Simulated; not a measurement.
# Si: Mo on a Si site, part 2 of 4

What does Mo on a Si site do to the electrons of Si (C2/m host)? The defect is relaxed in a supercell and its densities are compared with the perfect crystal's.

DFT PBE, scalar-relativistic, plane waves, PAW.

## 3. Relaxing the defect cell

Atoms within 3.2 Å of the site are nudged at random by about 0.03 Å, and the nearest get small starting moments, so that symmetry and spin can break.

input.yaml

```yaml
crystal:
  lattice:
    - [-1.0e-06, -7.691861, 0.0]
    - [6.1674, 1.922965, 6.288814]
    - [-7.661131, 1.922965, 6.288814]
  atoms:
    - { symbol: Mo, position: [0.2225114159, 0.4944464293, 0.3820148835], spin: 0.5 }
    - { symbol: Si, position: [0.468491, 0.992512, 0.881452] }
    - { symbol: Si, position: [0.718491, 0.492512, 0.381452] }
    - { symbol: Si, position: [0.968491, 0.992512, 0.881452] }
    - { symbol: Si, position: [0.031509, 0.007488, 0.118548] }
    - { symbol: Si, position: [0.2869562786, 0.5103789049, 0.6184834169], spin: 0.5 }
    - { symbol: Si, position: [0.531509, 0.007488, 0.118548] }
    - { symbol: Si, position: [0.781509, 0.507488, 0.618548] }
    - { symbol: Si, position: [0.163349, 0.885698, 0.767698] }
    - { symbol: Si, position: [0.663349, 0.885698, 0.767698] }
    - { symbol: Si, position: [0.4190199172, 0.3932350151, 0.2645661925], spin: 0.5 }
    - { symbol: Si, position: [0.9113932562, 0.3810228281, 0.2688944176], spin: 0.5 }
    - { symbol: Si, position: [0.086651, 0.614302, 0.732302] }
    - { symbol: Si, position: [0.586651, 0.614302, 0.732302] }
    - { symbol: Si, position: [0.336651, 0.114302, 0.232302] }
    - { symbol: Si, position: [0.836651, 0.114302, 0.232302] }
    - { symbol: Si, position: [0.014327, 0.241397, 0.815911] }
    - { symbol: Si, position: [0.514327, 0.241397, 0.815911] }
    - { symbol: Si, position: [0.273199582, 0.7404875338, 0.317596971], spin: 0.5 }
    - { symbol: Si, position: [0.764327, 0.741397, 0.315911] }
    - { symbol: Si, position: [0.235673, 0.258603, 0.684089] }
    - { symbol: Si, position: [0.735673, 0.258603, 0.684089] }
    - { symbol: Si, position: [0.485673, 0.758603, 0.184089] }
    - { symbol: Si, position: [0.985673, 0.758603, 0.184089] }
    - { symbol: Si, position: [0.146394, 0.019898, 0.565679] }
    - { symbol: Si, position: [0.646394, 0.019898, 0.565679] }
    - { symbol: Si, position: [0.396394, 0.519898, 0.065679] }
    - { symbol: Si, position: [0.896394, 0.519898, 0.065679] }
    - { symbol: Si, position: [0.103606, 0.480102, 0.934321] }
    - { symbol: Si, position: [0.603606, 0.480102, 0.934321] }
    - { symbol: Si, position: [0.353606, 0.980102, 0.434321] }
    - { symbol: Si, position: [0.853606, 0.980102, 0.434321] }
magnetization:
  spin_polarized: true
basis:
  ecutwfc: 420
  fft_grid_basis: typed
kpoints:
  mp_grid: { grid: [2, 2, 1] }
hamiltonian:
  xc: pbe
  pseudopotentials: { kind: paw }
scf:
  occupations: { method: gaussian, width: 0.05 }
output:
  forces: true
  stress: false
  eigenvalues: false
  bader: false
  write_density: false
  volumetric_format: npy
  populations: true
relax:
  adjacent_minimum: "off"
  max_steps: 30
  f_tol: 0.05
```

Started as:

```console
$ dft run input.yaml --threads 4 --pin off --max-ram 10240MiB --backend cpu --events-out ev --progress --plain --runs-dir out
```

Log:

```text
settings of this run that can trade accuracy for cost: output.eigenvalues: false. Do not mix this run's numbers with those of runs without the same settings; the input reference describes each key
Warning: RAYON_NUM_THREADS=4 ignored (pool sized by the plan → 4); use --threads N
Engine: dft, x86_64-unknown-linux-gnu
Pseudopotentials: kind: paw
Pseudopotential: Mo, paw, valence charge 14, recommended cutoff 420 eV (normal), Mo.paw
Pseudopotential: Si, paw, valence charge 4, recommended cutoff 420 eV (normal), Si.paw
Functional definition: PBE
  parameter kappa = 0.804
  parameter beta = 0.06672455060314922
  exchange = pbe_x(kappa = kappa, mu = beta*pi^2/3)
  correlation = pbe_c(beta = beta)
Crystal: 32 atoms, lattice volume = 668.923 Å³
Basis set: ecut = 420 eV, 13067 PW (Γ), exchange–correlation on 108×128×144 points (8 copies of the dense FFT grid, shifted against one another)
Bands: 103, of which v1, the nominal top of the filled ones, is band 69 counted from 1 (68 counted from 0)
Symmetry: 1 space group operations
Space group: P1 (ITA 1), of the structure as read, at distance tolerance 8.7e-5 Å
Magnetic group: BNS 1.1 (UNI 1), of the structure as read, at distance tolerance 8.7e-5 Å
k-points: 4
Non-local potential: Mo, projectors of the file, l = 0: 3, l = 1: 2, l = 2: 2, l = 3: 1
Non-local potential: Si, projectors of the file, l = 0: 2, l = 1: 2, l = 2: 2
PAW form: soft (Blöchl's): semilocal exchange-correlation on the pseudo side does not see the compensation charge
PAW one-centre angular grid: Mo, 590 points (default); XC on 64 Gauss nodes
PAW one-centre angular grid: Si, 110 points (default); XC on 64 Gauss nodes
Initial density: superposition of atomic densities (chi_scale 0.1, normalization cell)
Starting moments: Σ|m| = 2.5 μB on 5 of 32 sites
Initial wavefunctions: pseudopotential atomic-orbital guess
Functional: x = pbe(κ = 0.804, μ = 0.2195149727645171), c = pbe(β = 0.06672455060314922)
SCF iter   1: F=—  HF=-24655.112039 eV  |F-HF|=—  |Δ(HF+E_count)|=         —  Δρ=2.36e-2 (↑2.29e-2 ↓2.36e-2)  dr2=1.57e1  dr2_m=1.01e-1  M=1.088 μB ∫|m|=1.220 μB  β_m=0.30  ethr=3.10e-3  ⟨swp⟩=6.5  Hψ=3920  notcnv=0  defer=48
Mixer restart at iter 1: flushing history
preconditioner: auto → Resta (q_TF=auto, 2.097 Å⁻¹)  ε∞=5.5  [insulator: Δε(μ)=0.069 eV  Ē_g=7.684 eV  σ=0.050 eV  W_gap=0.66  n_scr=106 (ndim 8)  ℏωp=16.4 eV  f_vac=0.000  D(μ)=4.60/eV (n_scr^D=16)  ε∞_Penn≈5.5]
spin=Collinear: Resta preconditioning applied to the charge; magnetization (m = ρ↑ − ρ↓) channel mixes plain (no charge-response kernel on spin).
SCF iter   2: F=—  HF=-24656.945423 eV  |F-HF|=—  |Δ(HF+E_count)|=    1.83e0  Δρ=1.74e-2 (↑1.68e-2 ↓1.74e-2)  dr2=8.06e0  dr2_m=6.22e-2  M=1.115 μB ∫|m|=1.199 μB  β_m=0.65  ethr=3.10e-3  ⟨swp⟩=2.4  Hψ=1012  notcnv=0  defer=111
SCF iter   3: F=—  HF=-24659.775677 eV  |F-HF|=—  |Δ(HF+E_count)|=    2.83e0  Δρ=3.98e-3 (↑3.28e-3 ↓3.98e-3)  dr2=5.69e-1  dr2_m=4.59e-3  M=1.273 μB ∫|m|=1.303 μB  β_m=0.65  ethr=3.10e-3  ⟨swp⟩=3.0  Hψ=1284  notcnv=0  defer=218
SCF iter   4: F=—  HF=-24659.831292 eV  |F-HF|=—  |Δ(HF+E_count)|=   5.56e-2  Δρ=1.55e-3 (↑1.55e-3 ↓1.41e-3)  dr2=4.86e-2  dr2_m=6.45e-3  M=1.397 μB ∫|m|=1.446 μB  β_m=0.81  ethr=4.12e-4  ⟨swp⟩=2.9  Hψ=1519  notcnv=0  defer=220
SCF iter   5: F=—  HF=-24659.982407 eV  |F-HF|=—  |Δ(HF+E_count)|=         —  Δρ=3.93e-3 (↑3.46e-3 ↓3.93e-3)  dr2=2.47e-2  dr2_m=8.18e-2  M=1.998 μB ∫|m|=2.081 μB  β_m=0.81  ethr=3.52e-5  ⟨swp⟩=2.0  Hψ=1425  notcnv=0  defer=220
SCF iter   6: F=—  HF=-24659.986260 eV  |F-HF|=—  |Δ(HF+E_count)|=   3.85e-3  Δρ=1.27e-3 (↑1.20e-3 ↓1.27e-3)  dr2=3.06e-3  dr2_m=8.99e-3  M=2.000 μB ∫|m|=2.141 μB  β_m=0.91  ethr=1.79e-5  ⟨swp⟩=2.8  Hψ=1422  notcnv=0  defer=220
SCF iter   7: F=—  HF=-24659.991479 eV  |F-HF|=—  |Δ(HF+E_count)|=   5.22e-3  Δρ=1.04e-4 (↑1.01e-4 ↓1.04e-4)  dr2=3.73e-4  dr2_m=3.37e-5  M=2.000 μB ∫|m|=2.184 μB  β_m=0.95  ethr=2.22e-6  ⟨swp⟩=2.9  Hψ=1481  notcnv=0  defer=220
SCF iter   8: F=—  HF=-24659.991798 eV  |F-HF|=—  |Δ(HF+E_count)|=   3.19e-4  Δρ=3.79e-5 (↑3.79e-5 ↓3.42e-5)  dr2=6.78e-5  dr2_m=3.11e-6  M=2.000 μB ∫|m|=2.190 μB  β_m=0.98  ethr=2.71e-7  ⟨swp⟩=2.2  Hψ=1248  notcnv=0  defer=220
SCF iter   9: F=-24659.991847 eV  HF=-24659.991848 eV  |F-HF|=1.39e-6  |Δ(HF+E_count)|=   4.97e-5  Δρ=1.16e-5 (↑1.16e-5 ↓1.09e-5)  dr2=7.49e-6  dr2_m=1.96e-7  M=2.000 μB ∫|m|=2.192 μB  ethr=4.53e-8  ⟨swp⟩=2.0  Hψ=2766  notcnv=0
SCF 1 converged in 9 iterations: F = -24659.991847 eV  dr2 = 7.49e-6
relax step   1: F+E_penalty+E_count = -24659.99184657 eV  Δ(F+E_penalty+E_count) = +0.000e0 eV  max|allowed force component| = 1.014e0 eV/Å  Δτ_max = 0.0000 Å  (9 SCF iters, dr2 threshold 6.25e-5 eV, accepted)
[... from here on, the SCF cycles and remarks between the steps are left out ...]
relax step   2: F+E_penalty+E_count = -24660.27041384 eV  Δ(F+E_penalty+E_count) = -2.786e-1 eV  max|allowed force component| = 2.549e-1 eV/Å  Δτ_max = 0.1179 Å  (6 SCF iters, dr2 threshold 6.42e-5 eV, accepted)
relax step   3: F+E_penalty+E_count = -24660.29321010 eV  Δ(F+E_penalty+E_count) = -2.280e-2 eV  max|allowed force component| = 4.125e-1 eV/Å  Δτ_max = 0.2000 Å  (7 SCF iters, dr2 threshold 4.06e-6 eV, accepted)
relax step   4: F+E_penalty+E_count = -24660.34220709 eV  Δ(F+E_penalty+E_count) = -4.900e-2 eV  max|allowed force component| = 1.526e-1 eV/Å  Δτ_max = 0.1061 Å  (6 SCF iters, dr2 threshold 1.08e-5 eV, accepted)
relax step   5: F+E_penalty+E_count = -24660.36561794 eV  Δ(F+E_penalty+E_count) = -2.341e-2 eV  max|allowed force component| = 1.702e-1 eV/Å  Δτ_max = 0.1049 Å  (8 SCF iters, dr2 threshold 3.19e-6 eV, accepted)
relax step   6: F+E_penalty+E_count = -24660.42649567 eV  Δ(F+E_penalty+E_count) = -6.088e-2 eV  max|allowed force component| = 3.709e-1 eV/Å  Δτ_max = 0.1942 Å  (9 SCF iters, dr2 threshold 3.97e-6 eV, accepted)
relax step   7: F+E_penalty+E_count = -24660.47575088 eV  Δ(F+E_penalty+E_count) = -4.926e-2 eV  max|allowed force component| = 4.271e-1 eV/Å  Δτ_max = 0.1949 Å  (6 SCF iters, dr2 threshold 1.00e-4 eV, accepted)
relax step   8: F+E_penalty+E_count = -24660.50965110 eV  Δ(F+E_penalty+E_count) = -3.390e-2 eV  max|allowed force component| = 1.971e-1 eV/Å  Δτ_max = 0.0383 Å  (5 SCF iters, dr2 threshold 1.00e-4 eV, accepted)
relax step   9: F+E_penalty+E_count = -24660.46275119 eV  Δ(F+E_penalty+E_count) = +4.690e-2 eV  max|allowed force component| = 4.882e-1 eV/Å  Δτ_max = 0.1738 Å  (6 SCF iters, dr2 threshold 8.27e-6 eV, rejected (line search))
relax step  10: F+E_penalty+E_count = -24660.52027300 eV  Δ(F+E_penalty+E_count) = -1.062e-2 eV  max|allowed force component| = 2.656e-2 eV/Å  Δτ_max = 0.0574 Å  (9 SCF iters, accepted)
SCF converged after 9 iterations
Magnetization: 2.0000 μB (70.0000 up, 68.0000 down)
Absolute magnetization: 2.2344 μB (∫|ρ↑−ρ↓|, with the PAW one-centre terms)
Spin contamination: 0.0323 ħ² per cell (⟨S²⟩ above its minimum at these occupations)
Per-site moments (μB) at R_I (Å): [(0.9921578309482414, 0.9793358419206629), (0.004401442496376949, 0.974325416661091), (0.015539307390393204, 0.9607425565904834), (0.005075223775091627, 0.9696859256014345), (0.0019064803656724666, 0.9696859256014345), (-0.004280591447756524, 0.9631482819941133), (0.0030765321650573847, 0.974325416661091), (0.003064711681608559, 0.9669262600872205), (0.0033174615669741346, 0.9711544859763621), (0.003031909410368175, 0.9751394272519609), (-0.008734464347274776, 0.9944483989123974), (-0.010676686082184524, 0.9784045083287426), (0.004794772631021605, 0.9646897996878134), (0.00891936847765024, 0.9631482819941133), (0.011338257140221221, 0.9755519506740888), (0.007551299297280566, 0.986475861374259), (0.005867192479662499, 0.9560279021387423), (0.00612773587806205, 0.9590201090548371), (-0.010488517534288254, 0.9912524686310696), (0.0027297303081394563, 0.960599245202423), (0.004021237435093917, 0.9738814213664382), (0.0022245308820132838, 0.9614268533261943), (0.015467299778744397, 0.9552482030787239), (0.014824583520310176, 0.9608355288644912), (0.0017458986704460024, 0.9632770834165629), (0.0015504989306129092, 0.9629356346457595), (0.01842142485537689, 0.9552482030787239), (0.01535151902771194, 0.9603209809889842), (0.001551101108679997, 0.9560279021387423), (0.0014377159315732482, 0.9590201090548371), (0.0007406809853867962, 0.9659164901931238), (0.000828926351090256, 0.960599245202423)]
Free energy (F): -24660.520273 eV
Harris-Foulkes:  -24660.520273 eV  (|F-HF|=4.78e-8)
Internal energy: -24660.520272 eV  (E = F + TS)
E sigma→0 (E₀):  -24660.520273 eV
Entropy (-TS):   -0.000001 eV (-0.000 meV/atom)
Fermi energy:    6.180316 eV
--- Per-component energies (eV) ---
  E_band       = -123.404211
  E_kinetic    = 1685.617207
  E_local      = -3121.145561  (includes V_loc(G=0)·N_el)
  E_nonlocal   = 947.816447
  E_hartree    = 1128.213278
  E_xc         = -1889.217722
  E_vxc        = -1671.140414  (∫ρ·V_xc dr)
  E_paw        = -19097.329244  (= ΣΔE_a)
  E_vpaw       = -220.967256  (= ΣTr[D̂ρ^β])
  E_aug_tail   = 0.000240  (compensation charges beyond the density's cutoff)
  E_ewald      = -4314.474917
  E_smearing   = -0.000001  (= −TS)
  E_closure    = -0.000000  (closes the sum)
  Σ components = -24660.520273   (vs F -24660.520273, Δ=0.00e0)
--- Forces (eV/Å), atoms counted from 1 ---
  atom   1  Mo    -0.00787781     0.02209145     0.02655986
  atom   2  Si    -0.00249713     0.00401745    -0.00040217
  atom   3  Si     0.00062028    -0.00622518     0.01009745
  atom   4  Si    -0.00290779    -0.00084948    -0.01031180
  atom   5  Si     0.00911816    -0.00065257     0.00173271
  atom   6  Si     0.00165248    -0.00913466    -0.00431928
  atom   7  Si     0.00345629    -0.00225946    -0.01164160
  atom   8  Si     0.00085997    -0.00314604     0.00821413
  atom   9  Si    -0.00643460    -0.00529013     0.00355378
  atom  10  Si     0.00414725     0.00205005    -0.00474244
  atom  11  Si     0.00838620    -0.00317038    -0.00093192
  atom  12  Si     0.00532385    -0.00015399    -0.00473001
  atom  13  Si    -0.00075752    -0.00343068     0.00037414
  atom  14  Si    -0.00352469     0.00670769     0.00756556
  atom  15  Si    -0.00145727    -0.00414677     0.00587721
  atom  16  Si     0.00036811     0.00222187     0.00690965
  atom  17  Si    -0.00321323     0.00631613    -0.00129109
  atom  18  Si    -0.00878492    -0.00685731     0.00410863
  atom  19  Si     0.00082480    -0.00550465     0.00225745
  atom  20  Si    -0.00418032     0.00660666     0.00367537
  atom  21  Si    -0.01157896    -0.00240231    -0.00516461
  atom  22  Si     0.00222253     0.00492805    -0.00158885
  atom  23  Si     0.00184901    -0.00115018    -0.00817802
  atom  24  Si    -0.00118834     0.00021618    -0.01031712
  atom  25  Si     0.00797716     0.00367796     0.00700363
  atom  26  Si     0.00418712    -0.00640013     0.00471822
  atom  27  Si     0.00386336    -0.00427539    -0.00531652
  atom  28  Si     0.00840963     0.00072457    -0.01319207
  atom  29  Si    -0.00617274     0.00101462    -0.00110549
  atom  30  Si     0.00477829     0.00527339    -0.00525980
  atom  31  Si    -0.00248671    -0.00101481    -0.00520149
  atom  32  Si    -0.00504941     0.00022979     0.00099233
  max |Σ_I F_I| component: 6.70e-5 eV/Å
--- Relaxed structure (10 steps of the walk, 9 accepted, 0 SCFs on fresh bases) ---
  F+E_penalty+E_count = -24660.52027300 eV   max|allowed force component| = 2.656e-2 eV/Å
  atoms:
    - { symbol: Mo, position: [0.19800880754848033, 0.4175637290402888, 0.413494919731598] }
    - { symbol: Si, position: [0.46826432654934363, 1.0034914974782247, 0.8810913599657156] }
    - { symbol: Si, position: [0.7219348420194632, 0.4927426316709065, 0.37952048699103147] }
    - { symbol: Si, position: [0.9789227778224827, 1.0112513019702374, 0.8850496266699891] }
    - { symbol: Si, position: [0.036887423089350634, 0.002528120260971198, 0.12140796161166546] }
    - { symbol: Si, position: [0.30101751053783454, 0.5669545358731529, 0.6246696340356337] }
    - { symbol: Si, position: [0.5254921017723485, -0.0036777805491199494, 0.11874866960939096] }
    - { symbol: Si, position: [0.7869050159129412, 0.5144584610454485, 0.6169963281610453] }
    - { symbol: Si, position: [0.16385058504482858, 0.8991729805305763, 0.7689536120845805] }
    - { symbol: Si, position: [0.6752093643982013, 0.9041640129231836, 0.7722943244742791] }
    - { symbol: Si, position: [0.41161676245707135, 0.37958342733173855, 0.27046881258222094] }
    - { symbol: Si, position: [0.9060937970332517, 0.38055890497762834, 0.25383027588852586] }
    - { symbol: Si, position: [0.08734207108985154, 0.6309954542878793, 0.7401358422764324] }
    - { symbol: Si, position: [0.6048835425784937, 0.6352150006733904, 0.7376345337961179] }
    - { symbol: Si, position: [0.3387126644820141, 0.10431310235507517, 0.23942863094206174] }
    - { symbol: Si, position: [0.8336893921396409, 0.10714889430922737, 0.229769013110397] }
    - { symbol: Si, position: [0.024574686274191987, 0.25331160588130436, 0.7993134544990645] }
    - { symbol: Si, position: [0.5073107583936448, 0.2519320863699459, 0.803368308098849] }
    - { symbol: Si, position: [0.25386996873418066, 0.6953044886534925, 0.3370514790408329] }
    - { symbol: Si, position: [0.7632880921475969, 0.7394074835933151, 0.3120648928761091] }
    - { symbol: Si, position: [0.23839704161624897, 0.277749259686241, 0.6523557918183953] }
    - { symbol: Si, position: [0.737257498571414, 0.26417481420421135, 0.6800745132721665] }
    - { symbol: Si, position: [0.4740805661045902, 0.7479609625719104, 0.19435944133922486] }
    - { symbol: Si, position: [0.9947426242626933, 0.7506445169152245, 0.18931585850041477] }
    - { symbol: Si, position: [0.14843225871090396, 0.020628423181445754, 0.5620133462785721] }
    - { symbol: Si, position: [0.6452954619528857, 0.022047969223258135, 0.5634914808509031] }
    - { symbol: Si, position: [0.3952826722867193, 0.5144518599309716, 0.06750796589038838] }
    - { symbol: Si, position: [0.8919265445228614, 0.5178664251869565, 0.05845706575405779] }
    - { symbol: Si, position: [0.1071109290031636, 0.48362256592670677, 0.9316950963742843] }
    - { symbol: Si, position: [0.5996846715336202, 0.48751500710664497, 0.929196541165035] }
    - { symbol: Si, position: [0.3485987110247438, 0.955334628172541, 0.433435119217181] }
    - { symbol: Si, position: [0.8533719802849451, 0.9783613404170224, 0.4330544945938398] }
--- Löwdin populations: 32 sites ---
  site symbol       q [e]    m [muB]
     0     Mo     13.8092     1.6367
     1     Si      3.9608     0.0121
     2     Si      3.9446     0.0413
     3     Si      3.9703     0.0106
     4     Si      3.9610     0.0029
     5     Si      3.8851     0.0022
     6     Si      3.9460     0.0057
     7     Si      3.9533     0.0070
     8     Si      3.9474     0.0081
     9     Si      3.9414     0.0054
    10     Si      3.9877    -0.0411
    11     Si      4.0156    -0.0410
    12     Si      3.9535     0.0121
    13     Si      3.9558     0.0189
    14     Si      3.9739     0.0271
    15     Si      3.9725     0.0187
    16     Si      3.9503     0.0114
    17     Si      3.9493     0.0120
    18     Si      3.9986    -0.0366
    19     Si      3.9723     0.0048
    20     Si      4.0978     0.0280
    21     Si      3.9777     0.0065
    22     Si      3.9625     0.0455
    23     Si      3.9643     0.0391
    24     Si      3.9328     0.0024
    25     Si      3.9564     0.0037
    26     Si      3.9542     0.0500
    27     Si      3.9579     0.0409
    28     Si      3.9418     0.0004
    29     Si      3.9546     0.0020
    30     Si      3.9642     0.0061
    31     Si      3.9599     0.0012
  spilling = 0.009619 (of n_electrons = 138.000000)
settings of this run that can trade accuracy for cost: output.eigenvalues: false. Do not mix this run's numbers with those of runs without the same settings; the input reference describes each key
```

Run time: 48 s. Hardware: 4 threads of Intel Xeon 6975P-C (Granite Rapids), shared host; peak memory 2 GiB.

```csv
step,energy from step 1 (eV),largest force component (eV/Å)
1,0.000,1.014
2,-0.279,0.255
3,-0.301,0.413
4,-0.350,0.153
5,-0.374,0.170
6,-0.435,0.371
7,-0.484,0.427
8,-0.518,0.197
9,-0.471,0.488
10,-0.528,0.027
```

(Continued in part 3 of 4.)
